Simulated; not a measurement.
**Sc: which structure is lowest**

2 trial structures of Sc are relaxed, then compared.

Program: an electronic-structure code. Level of theory: DFT r2SCAN, scalar-relativistic, plane waves, PAW. These are calculated values, not measurements.

## (1) The structure to begin with

The structure is hexagonal, space group P6_3/mmc (No. 194). Conventional cell: a = 3.291 Å, b = 3.291 Å, c = 5.333 Å, α = 90.00°, β = 90.00°, γ = 120.00°. Sc (site symmetry -6m2) has 12 Sc at 3.27 to 3.29 Å as nearest neighbours.

Coordinates:

```
Sc
1.0
     3.29122    0.00000    0.00000
    -1.64561    2.85028    0.00000
     0.00000    0.00000    5.33257
Sc
2
Direct
  0.33333 0.66667 0.25000
  0.66667 0.33333 0.75000
```

This is candidate A: structure listed in a database for this formula (P6_3/mmc, No. 194).

## (2) Probe: one point at the start (candidate A)

input.yaml

```yaml
crystal:
  lattice:
    - [3.2912249515, 0.0, 0.0]
    - [-1.6456124757, 2.8502844175, 0.0]
    - [0.0, 0.0, 5.33257239]
  atoms:
    - { symbol: Sc, position: [0.33333333, 0.66666667, 0.25] }
    - { symbol: Sc, position: [0.66666667, 0.33333333, 0.75] }
basis:
  ecutwfc: 500
kpoints:
  mp_grid: { grid: [6, 6, 4] }
hamiltonian:
  xc: r2scan
scf:
  occupations: { method: gaussian, width: 0.1 }
  lower_state_search: "off"
output:
  forces: true
  stress: true
  eigenvalues: true
```

What it wrote (excerpt; [...] marks lines left out):

```text
[...]
SCF converged after 6 iterations
Free energy (F): -4281.148906 eV
[...]
E sigma→0 (E₀):  -4281.140904 eV
Entropy (-TS):   -0.016005 eV (-8.002 meV/atom)
Fermi energy:    9.113099 eV
[...]
--- Forces (eV/Å), atoms counted from 1 ---
  atom   1  Sc     0.00000000    -0.00000000     0.00000000
  atom   2  Sc    -0.00000000     0.00000000     0.00000000
[...]
--- Stress (GPa, compression-positive) ---
        0.818916      -0.000000       0.000000
       -0.000000       0.818916       0.000000
        0.000000       0.000000      -2.220777
  P = ⅓ Tr σ = -0.1943 GPa (-1.943 kbar)
--- Band table (eV; the first three rows and the last of 21) ---
  k-point 0: bands = ["-42.4781", "-42.4189", "-20.2818", "-19.9550", "-19.9550", "-19.9028", "-19.9028", "-19.8882", "3.6539", "7.3806", "9.2497", "10.9352", "10.9352", "10.9646", "11.3477"]
[...]
```

It took 2.4 s on 1 thread of an Arm CPU, shared host; peak memory 0.39 GiB.

From the probe: pressure -0.2 GPa, largest force 0.00 eV/Å, gap on this mesh none (metal). By this gap the next run takes a mesh of 21×21×10.

## (3) Full relaxation (candidate A)

Changes to input.yaml since step 2:

```diff
@@ -11,3 +11,3 @@
 kpoints:
-  mp_grid: { grid: [6, 6, 4] }
+  mp_grid: { grid: [21, 21, 10] }
 hamiltonian:
@@ -16,3 +16,2 @@
   occupations: { method: gaussian, width: 0.1 }
-  lower_state_search: "off"
 output:
@@ -21 +20,6 @@
   eigenvalues: true
+relax:
+  adjacent_minimum: "off"
+  f_tol: 0.01
+  max_steps: 80
+  cell: { stress_tol: 0.05 }
```

What it wrote:

```text
Warning: RAYON_NUM_THREADS=1 ignored (pool sized by the plan → 1); use --threads N
Engine: dft, aarch64-unknown-linux-gnu
Pseudopotentials: kind: paw
Pseudopotential: Sc, paw, valence charge 11, recommended cutoff 500 eV (meta_gga), Sc.paw
Functional definition: r2SCAN
  parameter k0 = 0.174
  parameter k1 = 0.065
  parameter a1 = 4.9479
  exchange = r2scan_x(k0 = k0, k1 = k1, a1 = a1)
  correlation = r2scan_c
Crystal: 2 atoms, lattice volume = 50.024 Å³
Basis set: ecut = 500 eV, 1267 PW (Γ), exchange–correlation on 100×100×160 points (64 copies of the dense FFT grid, shifted against one another)
Bands: 15, of which v1, the nominal top of the filled ones, is band 11 counted from 1 (10 counted from 0)
Symmetry: 24 space group operations
Space group: P63/mmc (ITA 194), of the structure as read, at distance tolerance 3.7e-5 Å
k-points: 288 of 4410
Non-local potential: Sc, projectors of the file, l = 0: 3, l = 1: 2, l = 2: 3, l = 3: 1
PAW form: soft (Blöchl's): semilocal exchange-correlation on the pseudo side does not see the compensation charge
PAW frozen core: Sc, regenerated for the run's functional (the file was generated under x = pbe(κ = 0.804, μ = 0.2195149727645171), c = pbe(β = 0.06672455060314922))
PAW one-centre angular grid: Sc, 590 points (default); XC on 160 Gauss nodes
Initial density: superposition of atomic densities (neutral atoms: chi_scale 0, normalization atom), corrected by the library's trained network
Initial wavefunctions: pseudopotential atomic-orbital guess
Functional: x = r2scan, c = r2scan; τ floored in thin density (d = 2e-4 eV/Å³)
SCF iter   1: F=—  HF=-4281.116796 eV  |F-HF|=—  |Δ(HF+E_count)|=         —  Δρ=1.12e-2  dr2=6.59e-2  dr2_τ=4.84e-3  ethr=1.77e-3  ⟨swp⟩=3.1  Hψ=18657  notcnv=0
preconditioner: auto → Kerker (q_TF=auto, 2.379 Å⁻¹)  [metal: Δε(μ)=0.003 eV  Ē_g=2.775 eV  σ=0.100 eV  W_gap=0.02  n_scr=10 (ndim 8)  ℏωp=12.9 eV  f_vac=0.000  D(μ)=4.30/eV (n_scr^D=42)]
SCF iter   2: F=—  HF=-4281.143352 eV  |F-HF|=—  |Δ(HF+E_count)|=   2.66e-2  Δρ=5.01e-3  dr2=1.50e-2  dr2_τ=4.15e-4  ethr=2.99e-4  ⟨swp⟩=3.0  Hψ=10374  notcnv=0  defer=21
SCF iter   3: F=—  HF=-4281.140263 eV  |F-HF|=—  |Δ(HF+E_count)|=   3.09e-3  Δρ=1.27e-3  dr2=8.14e-4  dr2_τ=6.98e-5  ethr=6.81e-5  ⟨swp⟩=3.0  Hψ=8313  notcnv=0  defer=21
SCF iter   4: F=—  HF=-4281.140538 eV  |F-HF|=—  |Δ(HF+E_count)|=   2.75e-4  Δρ=2.70e-4  dr2=3.80e-5  dr2_τ=4.95e-7  ethr=3.70e-6  ⟨swp⟩=2.7  Hψ=7091  notcnv=0  defer=21
SCF iter   5: F=—  HF=-4281.140555 eV  |F-HF|=—  |Δ(HF+E_count)|=   1.67e-5  Δρ=3.30e-5  dr2=3.02e-7  dr2_τ=4.06e-8  ethr=1.73e-7  ⟨swp⟩=2.1  Hψ=5306  notcnv=0  defer=21
SCF iter   6: F=-4281.140555 eV  HF=-4281.140555 eV  |F-HF|=2.24e-8  |Δ(HF+E_count)|=   3.27e-7  Δρ=8.14e-6  dr2=2.05e-8  dr2_τ=1.04e-9  ethr=4.55e-10  ⟨swp⟩=5.2  Hψ=19329  notcnv=0
SCF 1 converged in 6 iterations: F = -4281.140555 eV  dr2 = 2.05e-8
relax step   1: F+E_penalty+E_count = -4281.14055537 eV  Δ(F+E_penalty+E_count) = +0.000e0 eV  max|allowed force component| = 6.014e-17 eV/Å  Δτ_max = 0.0000 Å  P = -0.042 GPa  Ω = 50.024 Å³  (6 SCF iters, dr2 threshold 1.00e-7 eV, accepted)
Crystal: 2 atoms, lattice volume = 49.964 Å³
Basis set: ecut = 500 eV, 1243 PW (Γ), exchange–correlation on 100×100×160 points (64 copies of the dense FFT grid, shifted against one another)
Initial density: handed on by an earlier stage of this run
Initial wavefunctions: those handed on with the density
iter 1 solved again at ethr=2.56e-6 eV; its pass at ethr=3.10e-3 eV (dr2=5.62e-4 eV) is discarded
SCF iter   1: F=—  HF=-4281.134615 eV  |F-HF|=—  |Δ(HF+E_count)|=         —  Δρ=1.23e-3  dr2=5.90e-4  dr2_τ=8.87e-3  ethr=2.56e-6  ⟨swp⟩=2.1  Hψ=32583  notcnv=0
preconditioner: auto → none  [metal: Δε(μ)=0.009 eV  Ē_g=2.700 eV  σ=0.100 eV  W_gap=0.05  n_scr=8 (ndim 8)  ℏωp=12.9 eV  f_vac=0.000  D(μ)=4.11/eV (n_scr^D=42)]
SCF iter   2: F=—  HF=-4281.151231 eV  |F-HF|=—  |Δ(HF+E_count)|=   1.66e-2  Δρ=5.31e-4  dr2=1.76e-4  dr2_τ=1.50e-5  ethr=2.56e-6  ⟨swp⟩=2.0  Hψ=7617  notcnv=0
SCF iter   3: F=—  HF=-4281.151250 eV  |F-HF|=—  |Δ(HF+E_count)|=   1.83e-5  Δρ=3.28e-4  dr2=6.31e-5  dr2_τ=1.53e-6  ethr=7.99e-7  ⟨swp⟩=1.0  Hψ=4322  notcnv=0
SCF iter   4: F=—  HF=-4281.151273 eV  |F-HF|=—  |Δ(HF+E_count)|=   2.35e-5  Δρ=7.44e-5  dr2=3.02e-6  dr2_τ=2.12e-7  ethr=2.87e-7  ⟨swp⟩=3.0  Hψ=7596  notcnv=0
SCF iter   5: F=—  HF=-4281.151273 eV  |F-HF|=—  |Δ(HF+E_count)|=   5.98e-7  Δρ=2.96e-5  dr2=4.86e-7  dr2_τ=3.91e-9  ethr=1.37e-8  ⟨swp⟩=2.9  Hψ=7758  notcnv=0
SCF iter   6: F=-4281.151273 eV  HF=-4281.151273 eV  |F-HF|=5.50e-9  |Δ(HF+E_count)|=   1.85e-8  Δρ=7.75e-6  dr2=3.33e-8  dr2_τ=1.07e-9  ethr=9.09e-10  ⟨swp⟩=3.6  Hψ=12821  notcnv=0
the search or the solves at the SCF's close seem to have found levels that the self-consistency loop had missed (the run counts 1). By its estimate they hold under 1e-12 electrons; where the run keeps them, the occupations were computed again with them
SCF 2 converged in 6 iterations: F = -4281.151273 eV  dr2 = 3.33e-8
relax step   2: F+E_penalty+E_count = -4281.15127269 eV  Δ(F+E_penalty+E_count) = -1.072e-2 eV  max|allowed force component| = 1.156e-16 eV/Å  Δτ_max = 0.0000 Å  P = -0.125 GPa  Ω = 49.964 Å³  energy of the carried Pulay correction = +4.286e-5 eV  (6 SCF iters, dr2 threshold 2.00e-7 eV, accepted)
Crystal: 2 atoms, lattice volume = 49.700 Å³
iter 1 solved again at ethr=2.08e-7 eV; its pass at ethr=3.10e-3 eV (dr2=4.58e-5 eV) is discarded
SCF iter   1: F=—  HF=-4281.149625 eV  |F-HF|=—  |Δ(HF+E_count)|=         —  Δρ=3.87e-4  dr2=5.21e-5  dr2_τ=1.15e-3  ethr=2.08e-7  ⟨swp⟩=2.3  Hψ=31093  notcnv=0
preconditioner: auto → none  [metal: Δε(μ)=0.012 eV  Ē_g=2.714 eV  σ=0.100 eV  W_gap=0.07  n_scr=8 (ndim 8)  ℏωp=12.9 eV  f_vac=0.000  D(μ)=4.06/eV (n_scr^D=42)]
SCF iter   2: F=—  HF=-4281.151935 eV  |F-HF|=—  |Δ(HF+E_count)|=   2.31e-3  Δρ=1.71e-4  dr2=1.77e-5  dr2_τ=1.39e-6  ethr=2.08e-7  ⟨swp⟩=2.0  Hψ=7613  notcnv=0
SCF iter   3: F=—  HF=-4281.151938 eV  |F-HF|=—  |Δ(HF+E_count)|=   2.95e-6  Δρ=1.09e-4  dr2=6.58e-6  dr2_τ=1.55e-7  ethr=8.07e-8  ⟨swp⟩=1.0  Hψ=4324  notcnv=0
SCF iter   4: F=—  HF=-4281.151941 eV  |F-HF|=—  |Δ(HF+E_count)|=   3.13e-6  Δρ=2.16e-5  dr2=2.52e-7  dr2_τ=1.00e-8  ethr=2.99e-8  ⟨swp⟩=2.5  Hψ=7213  notcnv=0
SCF iter   5: F=-4281.151941 eV  HF=-4281.151941 eV  |F-HF|=1.34e-9  |Δ(HF+E_count)|=   2.31e-8  Δρ=1.04e-5  dr2=6.42e-8  dr2_τ=6.48e-10  ethr=9.09e-10  ⟨swp⟩=4.2  Hψ=16717  notcnv=0
SCF 3 converged in 5 iterations: F = -4281.151941 eV  dr2 = 6.42e-8
relax step   3: F+E_penalty+E_count = -4281.15194085 eV  Δ(F+E_penalty+E_count) = -6.682e-4 eV  max|allowed force component| = 1.295e-16 eV/Å  Δτ_max = 0.0000 Å  P = +0.132 GPa  Ω = 49.700 Å³  energy of the carried Pulay correction = +1.975e-4 eV  (5 SCF iters, dr2 threshold 2.00e-7 eV, accepted)
Crystal: 2 atoms, lattice volume = 49.850 Å³
iter 1 solved again at ethr=5.24e-9 eV; its pass at ethr=3.10e-3 eV (dr2=1.15e-6 eV) is discarded
SCF iter   1: F=—  HF=-4281.151643 eV  |F-HF|=—  |Δ(HF+E_count)|=         —  Δρ=4.84e-5  dr2=4.33e-7  dr2_τ=1.17e-4  ethr=5.24e-9  ⟨swp⟩=3.1  Hψ=32266  notcnv=0
preconditioner: auto → none  [metal: Δε(μ)=0.016 eV  Ē_g=2.709 eV  σ=0.100 eV  W_gap=0.09  n_scr=8 (ndim 8)  ℏωp=12.9 eV  f_vac=0.000  D(μ)=4.10/eV (n_scr^D=42)]
SCF iter   2: F=—  HF=-4281.151904 eV  |F-HF|=—  |Δ(HF+E_count)|=   2.61e-4  Δρ=3.67e-5  dr2=5.58e-7  dr2_τ=3.74e-8  ethr=1.97e-9  ⟨swp⟩=3.1  Hψ=8473  notcnv=0
SCF iter   3: F=—  HF=-4281.151904 eV  |F-HF|=—  |Δ(HF+E_count)|=   2.57e-7  Δρ=2.16e-5  dr2=1.86e-7  dr2_τ=1.03e-8  ethr=1.97e-9  ⟨swp⟩=1.5  Hψ=5151  notcnv=0
SCF iter   4: F=-4281.151905 eV  HF=-4281.151905 eV  |F-HF|=2.27e-9  |Δ(HF+E_count)|=   1.75e-7  Δρ=2.49e-6  dr2=4.40e-9  dr2_τ=2.40e-10  ethr=3.18e-10  ⟨swp⟩=2.1  Hψ=16360  notcnv=0
SCF 4 converged in 4 iterations: F = -4281.151905 eV  dr2 = 4.40e-9
relax step   4: F+E_penalty+E_count = -4281.15190462 eV  Δ(F+E_penalty+E_count) = +3.623e-5 eV  max|allowed force component| = 7.864e-17 eV/Å  Δτ_max = 0.0000 Å  P = -0.034 GPa  Ω = 49.850 Å³  energy of the carried Pulay correction = +1.103e-4 eV  (4 SCF iters, dr2 threshold 6.99e-8 eV, accepted)
Initial wavefunctions: pseudopotential atomic-orbital guess (no wavefunctions were taken with the density)
iter 1 solved again at ethr=2.24e-9 eV; its pass at ethr=3.10e-3 eV (dr2=4.94e-7 eV) is discarded
SCF iter   1: F=—  HF=-4281.151871 eV  |F-HF|=—  |Δ(HF+E_count)|=         —  Δρ=7.62e-5  dr2=3.01e-7  dr2_τ=3.53e-6  ethr=2.24e-9  ⟨swp⟩=3.0  Hψ=30468  notcnv=0
SCF iter   2: F=—  HF=-4281.151872 eV  |F-HF|=—  |Δ(HF+E_count)|=   1.14e-6  Δρ=3.75e-5  dr2=7.45e-8  dr2_τ=1.64e-7  ethr=1.37e-9  ⟨swp⟩=2.5  Hψ=7262  notcnv=0
SCF iter   3: F=—  HF=-4281.151872 eV  |F-HF|=—  |Δ(HF+E_count)|=   2.37e-7  Δρ=3.44e-6  dr2=2.56e-9  dr2_τ=1.29e-9  ethr=3.39e-10  ⟨swp⟩=2.0  Hψ=7295  notcnv=0
SCF iter   4: F=—  HF=-4281.151873 eV  |F-HF|=—  |Δ(HF+E_count)|=   1.93e-9  Δρ=9.43e-7  dr2=1.99e-10  dr2_τ=1.08e-10  ethr=1.16e-11  ⟨swp⟩=2.0  Hψ=7031  notcnv=0
SCF iter   5: F=—  HF=-4281.151873 eV  |F-HF|=—  |Δ(HF+E_count)|=  2.20e-10  Δρ=3.18e-7  dr2=2.26e-11  dr2_τ=1.18e-11  ethr=1.00e-12  ⟨swp⟩=5.0  Hψ=16090  notcnv=0
SCF iter   6: F=-4281.151873 eV  HF=-4281.151873 eV  |F-HF|=3.64e-12  |Δ(HF+E_count)|=  2.55e-11  Δρ=1.25e-7  dr2=4.05e-12  dr2_τ=1.37e-12  ethr=1.00e-12  ⟨swp⟩=4.2  Hψ=15192  notcnv=0
SCF 5 converged in 6 iterations: F = -4281.151873 eV  dr2 = 4.05e-12
relax step   5: F+E_penalty+E_count = -4281.15187250 eV  Δ(F+E_penalty+E_count) = +3.212e-5 eV  max|allowed force component| = 5.089e-17 eV/Å  Δτ_max = 0.0000 Å  P = -0.035 GPa  Ω = 49.850 Å³  stress off target by 3.76e-2 GPa  SCF on the basis re-selected at this cell (its energy is not comparable with the rows above)  (6 SCF iters)
basis re-selected at this cell: Δ(F+E_penalty+E_count) = +3.212e-5 eV, ΔP = -0.001 GPa vs the last step (what re-selecting the basis moved, of the pressure what is left beyond the Pulay correction that the steps carried, after the strain that the cell walked since its last selection, with what the two solves' SCF thresholds leave and, on support functions, any second-order correction that the steps lacked; it is no measure of the basis error at this ecutwfc). This SCF's stress stands 3.76e-2 GPa from its target on what of the cell is left free (relax.cell.stress_tol is 5.00e-2 GPa) and its largest allowed force component is 5.09e-17 eV/Å (relax.f_tol is 1.00e-2 eV/Å): within both
SCF converged after 6 iterations
Free energy (F): -4281.151873 eV
Harris-Foulkes:  -4281.151873 eV  (|F-HF|=3.64e-12)
Internal energy: -4281.131376 eV  (E = F + TS)
E sigma→0 (E₀):  -4281.141624 eV
Entropy (-TS):   -0.020496 eV (-10.248 meV/atom)
Fermi energy:    9.153035 eV
--- Per-component energies (eV) ---
  E_band       = -363.039157
  E_kinetic    = 519.798702
  E_local      = -1688.562747  (includes V_loc(G=0)·N_el)
  E_nonlocal   = 163.585278
  E_hartree    = 574.119127
  E_xc         = -199.623215
  E_vxc        = -282.130249  (∫ρ·V_xc dr)
  E_paw        = -1927.796786  (= ΣΔE_a)
  E_vpaw       = -242.576572  (= ΣTr[D̂ρ^β])
  E_aug_tail   = 0.000010  (compensation charges beyond the density's cutoff)
  E_vtau       = 18.608101  (kinetic-family band-sum trace: ∫τ·v_τ [+ j·A + Jᵃ·Aᵃ] dr)
  E_ewald      = -1722.174761
  E_core_change = -0.476984  (= ΣΔE_core)
  E_smearing   = -0.020496  (= −TS)
  E_closure    = 0.000000  (closes the sum)
  Σ components = -4281.151873   (vs F -4281.151873, Δ=0.00e0)
--- Forces (eV/Å), atoms counted from 1 ---
  atom   1  Sc     0.00000000    -0.00000000     0.00000000
  atom   2  Sc    -0.00000000     0.00000000     0.00000000
  max |Σ_I F_I| component: 6.48e-17 eV/Å
--- Stress (GPa, compression-positive) ---
       -0.037557      -0.000000       0.000000
        0.000000      -0.037557       0.000000
        0.000000       0.000000      -0.029323
  P = ⅓ Tr σ = -0.0348 GPa (-0.348 kbar)
--- Band table (eV; the first three rows and the last of 288) ---
  k-point 0: bands = ["-42.4291", "-42.3593", "-20.2637", "-19.9182", "-19.9182", "-19.8533", "-19.8533", "-19.8315", "3.6892", "7.4836", "9.5893", "10.9403", "10.9403", "11.2144", "11.4155"]
  k-point 1: bands = ["-42.4274", "-42.3610", "-20.2535", "-19.9167", "-19.9167", "-19.8549", "-19.8549", "-19.8424", "3.7596", "7.3610", "9.5925", "10.9027", "10.9027", "11.1649", "11.3702"]
  k-point 2: bands = ["-42.4225", "-42.3660", "-20.2237", "-19.9121", "-19.9121", "-19.8741", "-19.8596", "-19.8596", "3.9680", "7.0092", "9.6379", "10.8349", "10.8349", "11.0220", "11.2540"]
  k-point 287: bands = ["-42.3584", "-42.3584", "-20.1706", "-20.1706", "-20.0629", "-20.0629", "-19.9011", "-19.9011", "8.7097", "8.7097", "9.1151", "9.1151", "9.3722", "9.3722", "11.7744"]
--- Relaxed structure (4 steps of the walk, 4 accepted, 1 SCFs on fresh bases) ---
  F+E_penalty+E_count = -4281.15187250 eV   max|allowed force component| = 5.089e-17 eV/Å   (the final SCF, on the basis selected at the relaxed cell)
  cell:  # Å, volume = 49.8505 Å³
    - [3.3304880425802246, -2.921182065666498e-11, 1.1468658430140566e-34]
    - [-1.665244021264814, 2.88428725188939, -1.3183441375805382e-34]
    - [1.8581972425605487e-34, -1.3936479319204117e-34, 5.189469025313041]
  atoms:
    - { symbol: Sc, position: [0.33333333333333326, 0.6666666666666666, 0.24999999999999994] }
    - { symbol: Sc, position: [0.6666666666666665, 0.3333333333333333, 0.7499999999999999] }
```

It took 1.7 min on 1 thread of an Arm CPU, shared host; peak memory 0.63 GiB.

Step by step:

```
step  energy from step 1 (eV/cell)  largest force component (eV/Å)  pressure (GPa)  volume (Å³)
   1                        0.0000                          0.0000           -0.04        50.02
   2                       -0.0107                          0.0000           -0.12        49.96
   3                       -0.0114                          0.0000            0.13        49.70
   4                       -0.0113                          0.0000           -0.03        49.85
   5                       -0.0113                          0.0000           -0.03        49.85
```

Step 1 is the start. Step 5 repeats the geometry before it on a plane-wave basis chosen anew for that cell, so its energy need not be comparable with the rows above.

|  | before | after | change |
| --- | --- | --- | --- |
| a (Å) | 3.291 | 3.330 | +1.2 % |
| b (Å) | 3.291 | 3.330 | +1.2 % |
| c (Å) | 5.333 | 5.189 | -2.7 % |
| volume (Å³/atom) | 25.01 | 24.93 | -0.3 % |
| shortest distance (Å) | 3.274 | 3.230 | -1.4 % |
| space group (0.01 Å) | P6_3/mmc | P6_3/mmc | same |

The run keeps the 24 symmetry operations of the start, so it could not have lowered the symmetry.

## (4) Candidate B: structure listed in a database for this formula (P-1, No. 2)

Symmetry: P-1, No. 2, triclinic system. The conventional cell has a = 3.202 Å, b = 3.216 Å, c = 3.226 Å, α = 61.44°, β = 61.31°, γ = 62.16°. Sc (site symmetry -1) has 12 Sc at 3.20 to 3.31 Å as nearest neighbours.

```cif
data_structure
_symmetry_space_group_name_H-M 'P-1'
_symmetry_Int_Tables_number 2
_cell_length_a 3.2020
_cell_length_b 3.2164
_cell_length_c 3.2263
_cell_angle_alpha 61.436
_cell_angle_beta 61.307
_cell_angle_gamma 62.160
_cell_volume 24.35
loop_
_atom_site_label
_atom_site_type_symbol
_atom_site_symmetry_multiplicity
_atom_site_Wyckoff_symbol
_atom_site_fract_x
_atom_site_fract_y
_atom_site_fract_z
_atom_site_occupancy
Sc1 Sc 1 a 0.00000 0.00000 0.00000 1
```

## (5) Quick check of gap, pressure and forces (candidate B)

input.yaml

```yaml
crystal:
  lattice:
    - [3.2019616822, 0.0, 0.0]
    - [1.5021078373, 2.8441406042, 0.0]
    - [1.5489936237, 0.926446803, 2.6741812389]
  atoms:
    - { symbol: Sc, position: [0.0, 0.0, 0.0] }
basis:
  ecutwfc: 500
kpoints:
  mp_grid: { grid: [6, 6, 6] }
hamiltonian:
  xc: r2scan
scf:
  occupations: { method: gaussian, width: 0.1 }
  lower_state_search: "off"
output:
  forces: true
  stress: true
  eigenvalues: true
```

What it wrote (excerpt; [...] marks lines left out):

```text
[...]
SCF converged after 6 iterations
Free energy (F): -2140.517231 eV
[...]
E sigma→0 (E₀):  -2140.513902 eV
Entropy (-TS):   -0.006658 eV (-6.658 meV/atom)
Fermi energy:    9.477868 eV
[...]
--- Forces (eV/Å), atoms counted from 1 ---
  atom   1  Sc     0.00000000     0.00000000     0.00000000
[...]
--- Stress (GPa, compression-positive) ---
        2.766696       1.224405       0.697340
        1.224405       0.964732       0.579635
        0.697340       0.579635       0.989001
  P = ⅓ Tr σ = 1.5735 GPa (15.735 kbar)
--- Band table (eV; the first three rows and the last of 112) ---
  k-point 0: bands = ["-42.0810", "-19.4935", "-19.4910", "-19.4757", "3.9025", "11.1330", "11.2125", "11.5064", "12.7213", "12.8235"]
[...]
```

Run time: 3.2 s. Hardware: 1 thread of an Arm CPU, shared host; peak memory 0.36 GiB.

From the probe: pressure 1.6 GPa, largest force 0.00 eV/Å, gap on this mesh none (metal). By this gap the next run takes a mesh of 20×20×20.

(Continued in part 2 of 2.)
